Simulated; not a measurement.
# Cd3Se (I4/mmm): equation of state

How stiff is Cd3Se in PBEsol, and what volume does it want? The cell is scaled to several volumes.

Program: an electronic-structure code. These are calculated values, not measurements. Logs are shortened: lines on timing, memory, paths and dates and some standing lists are left out, and cuts for length are marked.

**1. The structure**

Symmetry: I4/mmm, No. 139, tetragonal system. The conventional cell has a = 4.082 Å, b = 4.082 Å, c = 12.174 Å, α = 90.00°, β = 90.00°, γ = 90.00°. Cd (site symmetry 4/mmm) has 4 Se at 2.89 Å as nearest neighbours. Around Cd (site symmetry -4m2) lie 4 Cd at 2.89 Å. Around Se (site symmetry 4/mmm) lie 4 Cd at 2.89 Å.

The cell comes from a database or a generator and needn't be the stable form of this composition.

**2. Equation of state, PBEsol**

Potentials or basis: all-electron LAPW, scalar-relativistic.

No new run: the results of the series are fitted here.

Results:

| Quantity | Value |
| --- | --- |
| Equilibrium volume | 23.15 Å³/atom (rough: see the caveat) |
| Bulk modulus at fixed shape and positions | 52 GPa (rough) |

Energy against volume, from the lowest point:
| volume (Å³/atom) | energy (meV/atom) |
| --- | --- |
| 23.834 | 0.00 |
| 24.341 | 5.87 |
| 24.849 | 14.35 |
| 25.356 | 25.10 |
| 25.863 | 37.82 |
| 26.370 | 52.23 |
| 26.877 | 68.12 |

Caveat: the minimum lies near or beyond the end of the volumes run; the cell was scaled at fixed shape and fractional positions, which overstates the stiffness of a crystal with free parameters, most of all of layers and chains.

The PBEsol equation of state behind this (4 atoms in its input) took 5 min on 2 threads of Arm Neoverse V2. The host was shared with other jobs. The program was a development build.
